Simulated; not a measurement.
# Ta5As4: element swaps in one structure

The structure type of Ta5As4 is kept and its elements are changed: As → N, Ta → V. Wanted are volume, gap and formation energy of each.

Method: DFT r2SCAN, scalar-relativistic, plane waves, PAW.

### 1 The system as given

The structure is tetragonal, space group I4/m (No. 87). Conventional cell: a = 9.797 Å, b = 9.797 Å, c = 3.430 Å, α = 90.00°, β = 90.00°, γ = 90.00°. Ta (site symmetry 4/m) has 4 As at 2.83 Å and 8 Ta at 2.87 Å as nearest neighbours. Ta (site symmetry m) has 5 As at 2.61 to 2.67 Å and 2 Ta at 2.87 Å as nearest neighbours. Around As (site symmetry m) lie 6 Ta at 2.61 to 2.83 Å.

Structure file:

```cif
data_structure
_symmetry_space_group_name_H-M 'P 1'
_symmetry_Int_Tables_number 1
_cell_length_a 7.1369
_cell_length_b 7.1369
_cell_length_c 7.1369
_cell_angle_alpha 93.310
_cell_angle_beta 93.310
_cell_angle_gamma 152.195
_cell_volume 164.61
loop_
_atom_site_label
_atom_site_type_symbol
_atom_site_fract_x
_atom_site_fract_y
_atom_site_fract_z
_atom_site_occupancy
Ta1 Ta 0.00000 0.00000 0.00000 1
Ta2 Ta 0.63180 0.30500 0.93680 1
Ta3 Ta 0.69500 0.63180 0.32680 1
Ta4 Ta 0.36820 0.69500 0.06320 1
Ta5 Ta 0.30500 0.36820 0.67320 1
As1 As 0.71600 0.05180 0.76780 1
As2 As 0.94820 0.71600 0.66420 1
As3 As 0.28400 0.94820 0.23220 1
As4 As 0.05180 0.28400 0.33580 1
```

The structure comes from the Crystallography Open Database.

### 2 Quick check of gap, pressure and forces

Input file input.yaml:

```yaml
crystal:
  lattice:
    - [-4.89875, 4.89875, 1.7148]
    - [4.89875, -4.89875, 1.7148]
    - [4.89875, 4.89875, -1.7148]
  atoms:
    - { symbol: Ta, position: [0.0, 0.0, 0.0] }
    - { symbol: Ta, position: [0.6318, 0.305, 0.9368] }
    - { symbol: Ta, position: [0.695, 0.6318, 0.3268] }
    - { symbol: Ta, position: [0.3682, 0.695, 0.0632] }
    - { symbol: Ta, position: [0.305, 0.3682, 0.6732] }
    - { symbol: As, position: [0.716, 0.0518, 0.7678] }
    - { symbol: As, position: [0.9482, 0.716, 0.6642] }
    - { symbol: As, position: [0.284, 0.9482, 0.2322] }
    - { symbol: As, position: [0.0518, 0.284, 0.3358] }
basis:
  ecutwfc: 500
kpoints:
  mp_grid: { grid: [6, 6, 6] }
hamiltonian:
  xc: r2scan
scf:
  occupations: { method: gaussian, width: 0.1 }
output:
  forces: true
  stress: true
  eigenvalues: true
```

Launch:

```
> dft run input.yaml --threads 2 --pin off --max-ram 5120MiB --backend cpu --events-out ev --progress --plain --runs-dir out
```

Output, shortened:

```text
[...]
SCF converged after 7 iterations
Free energy (F): -69185.249645 eV
[...]
E sigma→0 (E₀):  -69185.239392 eV
Entropy (-TS):   -0.020505 eV (-2.278 meV/atom)
Fermi energy:    15.881343 eV
[...]
--- Forces (eV/Å), atoms counted from 1 ---
  atom   1  Ta     0.00000000     0.00000000    -0.00000000
  atom   2  Ta     0.03827247     0.02054551     0.00000000
  atom   3  Ta     0.02054551    -0.03827247     0.00000000
  atom   4  Ta    -0.03827247    -0.02054551     0.00000000
  atom   5  Ta    -0.02054551     0.03827247    -0.00000000
  atom   6  As     0.03600296     0.03655898     0.00000000
  atom   7  As     0.03655898    -0.03600296     0.00000000
  atom   8  As    -0.03600296    -0.03655898     0.00000000
[...]
--- Stress (GPa, compression-positive) ---
        1.738254      -0.000000       0.000000
        0.000000       1.738254      -0.000000
        0.000000       0.000000       1.625056
  P = ⅓ Tr σ = 1.7005 GPa (17.005 kbar)
--- Band table (eV; the first three rows and the last of 36) ---
[...]
```


The probe gives pressure 1.7 GPa, largest force 0.05 eV/Å, gap on this mesh none (metal). The gap decides the next run's mesh: 12×12×12 points.

### 3 Relaxing cell and atoms

Edit input.yaml of step 2 so:

```diff
@@ -18,3 +18,3 @@
 kpoints:
-  mp_grid: { grid: [6, 6, 6] }
+  mp_grid: { grid: [12, 12, 12] }
 hamiltonian:
@@ -27 +27,10 @@
   eigenvalues: true
+  write_density: true
+  write_potential: true
+  elf: true
+  volumetric_format: npy
+relax:
+  adjacent_minimum: "off"
+  f_tol: 0.005
+  max_steps: 80
+  cell: { stress_tol: 0.05 }
```

Launch:

```
> dft run input.yaml --threads 2 --pin off --max-ram 5120MiB --backend cpu --events-out ev --progress --plain --runs-dir out
```

Output:

```text
Warning: RAYON_NUM_THREADS=2 ignored (pool sized by the plan → 2); use --threads N
basis.fft_grid_basis auto: the FFT boxes are laid along the combinations [[1, 1, 0], [0, 1, 0], [0, 0, 1]] of the cell's own vectors, 3.430, 7.137 and 7.137 Å long. The dense box has 27×54×54 points. Along the cell's own vectors, as sized, it would have 54×54×54, 2.00 times as many. Of the 8 symmetry operations that the crystal satisfies within crystal.symmetry.tolerance (time reversal apart; of a slab, those that keep its plane) the dense box along the cell's own vectors carries 8, and the one as laid loses 6 of those. basis.fft_grid_basis: typed keeps the cell's own vectors: state it where this run's energies or levels are differenced outside the engine with another run's, or held beside a run that keeps those vectors. Those combinations have planes normal to reciprocal vector 3, as the cell's own vectors have. Each planar average written beside output.write_density, output.write_potential has a row for each plane of the box: 54. The volumetric files lie along those combinations, not along the cell's own vectors: a cube or XSF file states them, and fields.json those of NumPy files.
Engine: dft, x86_64-unknown-linux-gnu
Pseudopotentials: kind: paw
Pseudopotential: Ta, paw, valence charge 13, recommended cutoff 500 eV (meta_gga), Ta.paw
Pseudopotential: As, paw, valence charge 15, recommended cutoff 500 eV (meta_gga), As.paw
Functional definition: r2SCAN
  parameter k0 = 0.174
  parameter k1 = 0.065
  parameter a1 = 4.9479
  exchange = r2scan_x(k0 = k0, k1 = k1, a1 = a1)
  correlation = r2scan_c
Crystal: 9 atoms, lattice volume = 164.605 Å³
Basis set: ecut = 500 eV, 4143 PW (Γ), FFT grids on a1+a2, a2, a3, exchange–correlation on 108×216×216 points (64 copies of the dense FFT grid, shifted against one another)
Bands: 75, of which v1, the nominal top of the filled ones, is band 63 counted from 1 (62 counted from 0)
Symmetry: 8 space group operations
Space group: I4/m (ITA 87), of the structure as read, at distance tolerance 5.5e-5 Å
k-points: 242 of 1728
Non-local potential: Ta, projectors of the file, l = 0: 3, l = 1: 2, l = 2: 2, l = 3: 1
Non-local potential: As, projectors of the file, l = 0: 2, l = 1: 2, l = 2: 3, l = 3: 1
PAW form: soft (Blöchl's): semilocal exchange-correlation on the pseudo side does not see the compensation charge
PAW frozen core: Ta, regenerated for the run's functional (the file was generated under x = pbe(κ = 0.804, μ = 0.2195149727645171), c = pbe(β = 0.06672455060314922))
PAW frozen core: As, regenerated for the run's functional (the file was generated under x = pbe(κ = 0.804, μ = 0.2195149727645171), c = pbe(β = 0.06672455060314922))
PAW one-centre angular grid: Ta, 590 points (default); XC on 160 Gauss nodes
PAW one-centre angular grid: As, 590 points (default); XC on 160 Gauss nodes
Initial density: superposition of atomic densities (neutral atoms: chi_scale 0, normalization atom), corrected by the library's trained network
Initial wavefunctions: pseudopotential atomic-orbital guess
Functional: x = r2scan, c = r2scan; τ floored in thin density (d = 2e-4 eV/Å³)
SCF iter   1: F=—  HF=-69185.132695 eV  |F-HF|=—  |Δ(HF+E_count)|=         —  Δρ=5.48e-3  dr2=3.29e-2  dr2_τ=1.07e-1  ethr=1.77e-3  ⟨swp⟩=6.1  Hψ=67508  notcnv=0  defer=6
preconditioner: auto → LDOS  [metal: Δε(μ)=0.003 eV  Ē_g=7.346 eV  σ=0.100 eV  W_gap=0.01  n_scr=48 (ndim 8)  ℏωp=19.4 eV  f_vac=0.026  D(μ)=2.56/eV (n_scr^D=8)  β→1.0]
SCF iter   2: F=—  HF=-69185.295503 eV  |F-HF|=—  |Δ(HF+E_count)|=   1.63e-1  Δρ=2.13e-3  dr2=1.48e-2  dr2_τ=5.40e-4  ethr=2.63e-5  ⟨swp⟩=2.0  Hψ=37735  notcnv=0  defer=1418
SCF iter   3: F=—  HF=-69185.283536 eV  |F-HF|=—  |Δ(HF+E_count)|=   1.20e-2  Δρ=1.06e-3  dr2=2.58e-3  dr2_τ=4.71e-5  ethr=1.18e-5  ⟨swp⟩=2.0  Hψ=30691  notcnv=0  defer=1418
SCF iter   4: F=—  HF=-69185.283852 eV  |F-HF|=—  |Δ(HF+E_count)|=   3.16e-4  Δρ=2.63e-4  dr2=3.88e-4  dr2_τ=4.06e-5  ethr=2.06e-6  ⟨swp⟩=2.0  Hψ=22223  notcnv=0  defer=1418
SCF iter   5: F=—  HF=-69185.283756 eV  |F-HF|=—  |Δ(HF+E_count)|=   9.56e-5  Δρ=8.08e-5  dr2=1.64e-5  dr2_τ=1.18e-6  ethr=3.10e-7  ⟨swp⟩=2.0  Hψ=30682  notcnv=0  defer=1418
SCF iter   6: F=—  HF=-69185.283927 eV  |F-HF|=—  |Δ(HF+E_count)|=   1.71e-4  Δρ=2.63e-5  dr2=2.27e-6  dr2_τ=2.71e-7  ethr=1.31e-8  ⟨swp⟩=2.0  Hψ=22290  notcnv=0  defer=1418
SCF iter   7: F=—  HF=-69185.283927 eV  |F-HF|=—  |Δ(HF+E_count)|=   4.78e-7  Δρ=9.41e-6  dr2=1.76e-7  dr2_τ=1.67e-8  ethr=1.82e-9  ⟨swp⟩=2.0  Hψ=21260  notcnv=0  defer=1418
SCF iter   8: F=-69185.283927 eV  HF=-69185.283927 eV  |F-HF|=1.71e-8  |Δ(HF+E_count)|=   1.22e-7  Δρ=2.91e-6  dr2=1.11e-8  dr2_τ=1.15e-9  ethr=8.00e-11  ⟨swp⟩=15.0  Hψ=129741  notcnv=0
SCF 1 converged in 8 iterations: F = -69185.283927 eV  dr2 = 1.11e-8
relax step   1: F+E_penalty+E_count = -69185.28392726 eV  Δ(F+E_penalty+E_count) = +0.000e0 eV  max|allowed force component| = 8.755e-2 eV/Å  Δτ_max = 0.0000 Å  P = +1.663 GPa  Ω = 164.605 Å³  (8 SCF iters, dr2 threshold 1.00e-7 eV, accepted)
[... 15 lines left out ...]
relax step   2: F+E_penalty+E_count = -69185.22519074 eV  Δ(F+E_penalty+E_count) = +5.874e-2 eV  max|allowed force component| = 1.324e-1 eV/Å  Δτ_max = 0.0605 Å  P = -3.335 GPa  Ω = 171.710 Å³  energy of the carried Pulay correction = -1.866e-3 eV  (7 SCF iters, dr2 threshold 9.00e-7 eV, rejected (line search))
[... 15 lines left out ...]
relax step   3: F+E_penalty+E_count = -69185.29544634 eV  Δ(F+E_penalty+E_count) = -1.152e-2 eV  max|allowed force component| = 3.447e-2 eV/Å  Δτ_max = 0.0166 Å  P = -0.016 GPa  Ω = 166.761 Å³  energy of the carried Pulay correction = -5.748e-4 eV  (10 SCF iters, accepted)
[... 9 lines left out ...]
relax step   4: F+E_penalty+E_count = -69185.29568955 eV  Δ(F+E_penalty+E_count) = -2.432e-4 eV  max|allowed force component| = 1.350e-2 eV/Å  Δτ_max = 0.0023 Å  P = +0.007 GPa  Ω = 166.687 Å³  energy of the carried Pulay correction = -5.551e-4 eV  (5 SCF iters, dr2 threshold 7.43e-8 eV, accepted)
[... 10 lines left out ...]
relax step   5: F+E_penalty+E_count = -69185.29572532 eV  Δ(F+E_penalty+E_count) = -3.577e-5 eV  max|allowed force component| = 1.302e-3 eV/Å  Δτ_max = 0.0014 Å  P = +0.004 GPa  Ω = 166.688 Å³  energy of the carried Pulay correction = -5.553e-4 eV  (6 SCF iters, dr2 threshold 1.14e-8 eV, accepted)
[... 9 lines left out ...]
relax step   6: F+E_penalty+E_count = -69185.29629201 eV  Δ(F+E_penalty+E_count) = -5.667e-4 eV  max|allowed force component| = 1.293e-3 eV/Å  Δτ_max = 0.0000 Å  P = +0.005 GPa  Ω = 166.688 Å³  stress off target by 1.00e-2 GPa  SCF on the basis re-selected at this cell (its energy is not comparable with the rows above)  (5 SCF iters)
basis re-selected at this cell: Δ(F+E_penalty+E_count) = -5.667e-4 eV, ΔP = +0.001 GPa vs the last step (what re-selecting the basis moved, of the pressure what is left beyond the Pulay correction that the steps carried, after the strain that the cell walked since its last selection, with what the two solves' SCF thresholds leave and, on support functions, any second-order correction that the steps lacked; it is no measure of the basis error at this ecutwfc). This SCF's stress stands 1.00e-2 GPa from its target on what of the cell is left free (relax.cell.stress_tol is 5.00e-2 GPa) and its largest allowed force component is 1.29e-3 eV/Å (relax.f_tol is 5.00e-3 eV/Å): within both
SCF converged after 5 iterations
Free energy (F): -69185.296292 eV
Harris-Foulkes:  -69185.296292 eV  (|F-HF|=1.02e-10)
Internal energy: -69185.283405 eV  (E = F + TS)
E sigma→0 (E₀):  -69185.289848 eV
Entropy (-TS):   -0.012887 eV (-1.432 meV/atom)
Fermi energy:    15.687746 eV
--- Per-component energies (eV) ---
  E_band       = -1459.991984
  E_kinetic    = 2257.264376
  E_local      = -9773.433630  (includes V_loc(G=0)·N_el)
  E_nonlocal   = -2604.710592
  E_hartree    = 4885.219198
  E_xc         = -1324.566829
  E_vxc        = -1455.735652  (∫ρ·V_xc dr)
  E_paw        = -49509.033919  (= ΣΔE_a)
  E_vpaw       = 272.346997  (= ΣTr[D̂ρ^β])
  E_aug_tail   = 0.000389  (compensation charges beyond the density's cutoff)
  E_vtau       = 73.837659  (kinetic-family band-sum trace: ∫τ·v_τ [+ j·A + Jᵃ·Aᵃ] dr)
  E_ewald      = -13106.411366
  E_core_change = -9.611032  (= ΣΔE_core)
  E_smearing   = -0.012887  (= −TS)
  E_closure    = 0.000000  (closes the sum)
  Σ components = -69185.296292   (vs F -69185.296292, Δ=0.00e0)
--- Forces (eV/Å), atoms counted from 1 ---
  atom   1  Ta    -0.00000000    -0.00000000    -0.00000000
  atom   2  Ta    -0.00040808    -0.00029631     0.00000000
  atom   3  Ta    -0.00029631     0.00040808    -0.00000000
  atom   4  Ta     0.00040808     0.00029631     0.00000000
  atom   5  Ta     0.00029631    -0.00040808    -0.00000000
  atom   6  As     0.00020357    -0.00129313    -0.00000000
  atom   7  As    -0.00129313    -0.00020357     0.00000000
  atom   8  As    -0.00020357     0.00129313    -0.00000000
  atom   9  As     0.00129313     0.00020357    -0.00000000
  max |Σ_I F_I| component: 2.82e-18 eV/Å
--- Stress (GPa, compression-positive) ---
        0.010032      -0.000000       0.000000
        0.000000       0.010032      -0.000000
        0.000000       0.000000      -0.003639
  P = ⅓ Tr σ = 0.0055 GPa (0.055 kbar)
--- Band table (eV; the first three rows and the last of 242) ---
  k-point 0: bands = ["-54.0564", "-54.0410", "-54.0258", "-54.0258", "-53.5518", "-20.5681", "-20.5559", "-20.5559", "-20.5553", "-20.5537", "-20.5478", "-20.5478", "-20.5458", "-20.5396", "-20.5246", "-20.5229", "-20.5229", "-20.5193", "-20.5142", "-20.5142", "-20.5137", "-20.5074", "-20.4999", "-20.4962", "-20.4962", "-20.1252", "-20.1192", "-20.1192", "-20.0315", "-19.8957", "-19.8900", "-19.8900", "-19.8899", "-19.8899", "-19.8734", "-19.8201", "-19.7874", "-19.2923", "-19.2923", "-19.2173", "1.9955", "3.6620", "3.6620", "4.3282", "8.4977", "9.3672", "10.0573", "10.0573", "11.7491", "12.7122", "12.7869", "12.9409", "12.9409", "13.2105", "13.3103", "13.3103", "14.5259", "14.5259", "14.5746", "15.0348", "15.0753", "15.1059", "15.1059", "16.2763", "17.1425", "17.1492", "18.0016", "18.5885", "18.5885", "18.7876", "18.8645", "18.8645", "19.1571", "19.2585", "19.3351"]
[... 3 lines left out ...]
--- Relaxed structure (5 steps of the walk, 4 accepted, 1 SCFs on fresh bases) ---
  F+E_penalty+E_count = -69185.29629201 eV   max|allowed force component| = 1.293e-3 eV/Å   (the final SCF, on the basis selected at the relaxed cell)
  cell:  # Å, volume = 166.6880 Å³
    - [-4.916352476112807, 4.916352476112807, 1.7240839328399822]
    - [4.916352476112807, -4.916352476112807, 1.7240839328399822]
    - [4.916352476112807, 4.916352476112807, -1.7240839328399822]
  atoms:
    - { symbol: Ta, position: [-8.606974803548027e-21, 6.1478391453914206e-21, -2.4591356581566065e-21] }
    - { symbol: Ta, position: [0.6314819218887021, 0.30546259339061194, 0.9369445152793139] }
    - { symbol: Ta, position: [0.694537406609388, 0.631481921888702, 0.3260193284980902] }
    - { symbol: Ta, position: [0.3685180781112979, 0.694537406609388, 0.06305548472068603] }
    - { symbol: Ta, position: [0.3054625933906119, 0.3685180781112979, 0.6739806715019098] }
    - { symbol: As, position: [0.7173458399958553, 0.05250818897578329, 0.7698540289716388] }
    - { symbol: As, position: [0.9474918110242164, 0.7173458399958552, 0.6648376510200722] }
    - { symbol: As, position: [0.2826541600041444, 0.9474918110242165, 0.23014597102836115] }
    - { symbol: As, position: [0.05250818897578332, 0.2826541600041444, 0.3351623489799278] }
```


The steps of the relaxation:

| step | energy from step 1 (eV/cell) | largest force component (eV/Å) | pressure (GPa) | volume (Å³) |
| --- | --- | --- | --- | --- |
| 1 | 0.0000 | 0.0876 | 1.66 | 164.61 |
| 2 | 0.0587 | 0.1324 | -3.33 | 171.71 |
| 3 | -0.0115 | 0.0345 | -0.02 | 166.76 |
| 4 | -0.0118 | 0.0135 | 0.01 | 166.69 |
| 5 | -0.0118 | 0.0013 | 0.00 | 166.69 |
| 6 | -0.0124 | 0.0013 | 0.01 | 166.69 |

Step 1 is the start. Step 6 repeats the geometry before it on a plane-wave basis chosen anew for that cell, so its energy need not be comparable with the rows above. Step 2 was tried and not accepted.

Lengths and angles in the start's conventional setting:

|  | before | after | change |
| --- | --- | --- | --- |
| a (Å) | 9.797 | 9.833 | +0.4 % |
| b (Å) | 9.797 | 9.833 | +0.4 % |
| c (Å) | 3.430 | 3.448 | +0.5 % |
| volume (Å³/atom) | 18.29 | 18.52 | +1.3 % |
| shortest distance (Å) | 2.614 | 2.627 | +0.5 % |
| space group (0.01 Å) | I4/m | I4/m | same |

The run keeps the 8 symmetry operations of the start, so it could not have lowered the symmetry.

The maps below are laid out on this run's own conventional cell (a, b, c = 9.833, 9.833, 3.448 Å).

Density in a lattice plane of the grid's cell (edges 9.83 and 9.83 Å, at 0.000 of the third edge), which holds Ta and As.

Ten even steps from '0' (0.02 e/Å³) to '9' (27.83 e/Å³):
```
110000000000000029500001
000000000000000002100000
000000000000000000000000
000000000000000000000000
153000000000000110000000
185000000000001110000000
000000111000001110000000
000000111000000000000000
000000000000000000000000
000000000000000000000000
000000000000000000000000
000000000000000011100000
000000001110000011100000
100000001110000000000058
100000001100000000000035
000000000000000000000000
000000000000000000000000
000000120000000000000000
110000592000000000000001
110000110000000001100001
```
Columns run along the first of these edges and rows up along the second, over one cell in 24 and 20 even steps from the bottom left corner. Atoms in the plane (fractional): Ta at (0.00, 0.00), Ta at (0.31, 0.63), Ta at (0.63, 0.69), Ta at (0.69, 0.37), Ta at (0.37, 0.31), As at (0.05, 0.72), As at (0.72, 0.95), As at (0.95, 0.28), As at (0.28, 0.05).

ELF in the same plane.

Ten even steps from '0' (0.00) to '9' (0.74):
```
894357899720029952267239
212555553100028984577532
457754431001124788876554
767776542122321223565457
623785221134229984255478
622872599424258058233379
988963936824339796121149
999833967726732331221005
244321466347765434431000
000123222577677522232100
200013443456774366412344
950012213323762776933899
994112169793342863936988
697333285085242499527822
687455248992243112258732
775456532212322124567776
445567888742110013445775
223577548982000135555521
893276225992002799875349
076167658971017985676167
```
Columns run along the first of these edges and rows up along the second, over one cell in 24 and 20 even steps from the bottom left corner. Atoms in the plane (fractional): Ta at (0.00, 0.00), Ta at (0.31, 0.63), Ta at (0.63, 0.69), Ta at (0.69, 0.37), Ta at (0.37, 0.31), As at (0.05, 0.72), As at (0.72, 0.95), As at (0.95, 0.28), As at (0.28, 0.05).

Both are smooth fields of the valence electrons: close to the nuclei they are not physical.

The highest ELF values outside the cores: 0.74 beside As, off the lines to its neighbours, 1.1 Å from As; 0.57 between the atoms, 1.8 Å from Ta.

### 4 The substitution As → N, Ta → V

The start of V5N4: fractional positions of relaxed Ta5As4, cell scaled by 0.854, a guess from tabulated radii. Atoms that may carry a moment start with parallel spins.

### 5 A first look at the start (V5N4)

Input file input.yaml:

```yaml
crystal:
  lattice:
    - [-4.200385166, 4.200385166, 1.4730059758]
    - [4.200385166, -4.200385166, 1.4730059758]
    - [4.200385166, 4.200385166, -1.4730059758]
  atoms:
    - { symbol: V, position: [0.0, 0.0, 0.0], spin: 2.0 }
    - { symbol: V, position: [0.6314819219, 0.3054625934, 0.9369445153], spin: 2.0 }
    - { symbol: V, position: [0.6945374066, 0.6314819219, 0.3260193285], spin: 2.0 }
    - { symbol: V, position: [0.3685180781, 0.6945374066, 0.0630554847], spin: 2.0 }
    - { symbol: V, position: [0.3054625934, 0.3685180781, 0.6739806715], spin: 2.0 }
    - { symbol: "N", position: [0.71734584, 0.052508189, 0.769854029] }
    - { symbol: "N", position: [0.947491811, 0.71734584, 0.664837651] }
    - { symbol: "N", position: [0.28265416, 0.947491811, 0.230145971] }
    - { symbol: "N", position: [0.052508189, 0.28265416, 0.335162349] }
basis:
  ecutwfc: 500
kpoints:
  mp_grid: { grid: [6, 6, 6] }
hamiltonian:
  xc: r2scan
scf:
  occupations: { method: gaussian, width: 0.1 }
  lower_state_search: "off"
output:
  forces: true
  stress: true
  eigenvalues: true
  populations: true
magnetization:
  spin_polarized: true
```

Launch:

```
> dft run input.yaml --threads 2 --pin off --max-ram 5120MiB --backend cpu --events-out ev --progress --plain --runs-dir out
```

Output, shortened:

```text
[...]
this state was not tested for a lower state beside it, because the mixer in use, unlike msr1, does not test its closes by its own steps (another_mixer; see scf.mixing.algorithm and scf.lower_state_search)
SCF converged after 30 iterations
Magnetization: -0.0001 μB (42.4999 up, 42.5001 down)
Absolute magnetization: 0.0001 μB (∫|ρ↑−ρ↓|, with the PAW one-centre terms)
[...]
--- Band table (eV; the first three rows and the last of 72) ---
[...]
--- Löwdin populations: 9 sites ---
  site symbol       q [e]    m [muB]
     0      V     12.5801    -0.0000
     1      V     12.1976    -0.0000
     2      V     12.1976    -0.0000
     3      V     12.1976    -0.0000
     4      V     12.1976    -0.0000
     5      N      5.7649     0.0000
     6      N      5.7649     0.0000
     7      N      5.7649     0.0000
     8      N      5.7649     0.0000
  spilling = 0.006703 (of n_electrons = 85.000000)
```

Run time: 2.3 min. Hardware: 2 threads of Oxide Virtual Turin-like (Zen 5), shared host; peak memory 0.86 GiB.

By site:

| atom | Löwdin electrons |
| --- | --- |
| V1 | 12.58 |
| V2 | 12.20 |
| V3 | 12.20 |
| V4 | 12.20 |
| V5 | 12.20 |
| N6 | 5.76 |
| N7 | 5.76 |
| N8 | 5.76 |
| N9 | 5.76 |

The Löwdin counts miss 0.57 of the 85 electrons, which the atomic orbitals do not span, so they are no charges.

Read-out: pressure -30.3 GPa, largest force 4.35 eV/Å, gap on this mesh none (metal). With stress or forces this large, a rough relaxation on a coarse mesh goes ahead of the careful one.

(Continued in part 2 of 3.)
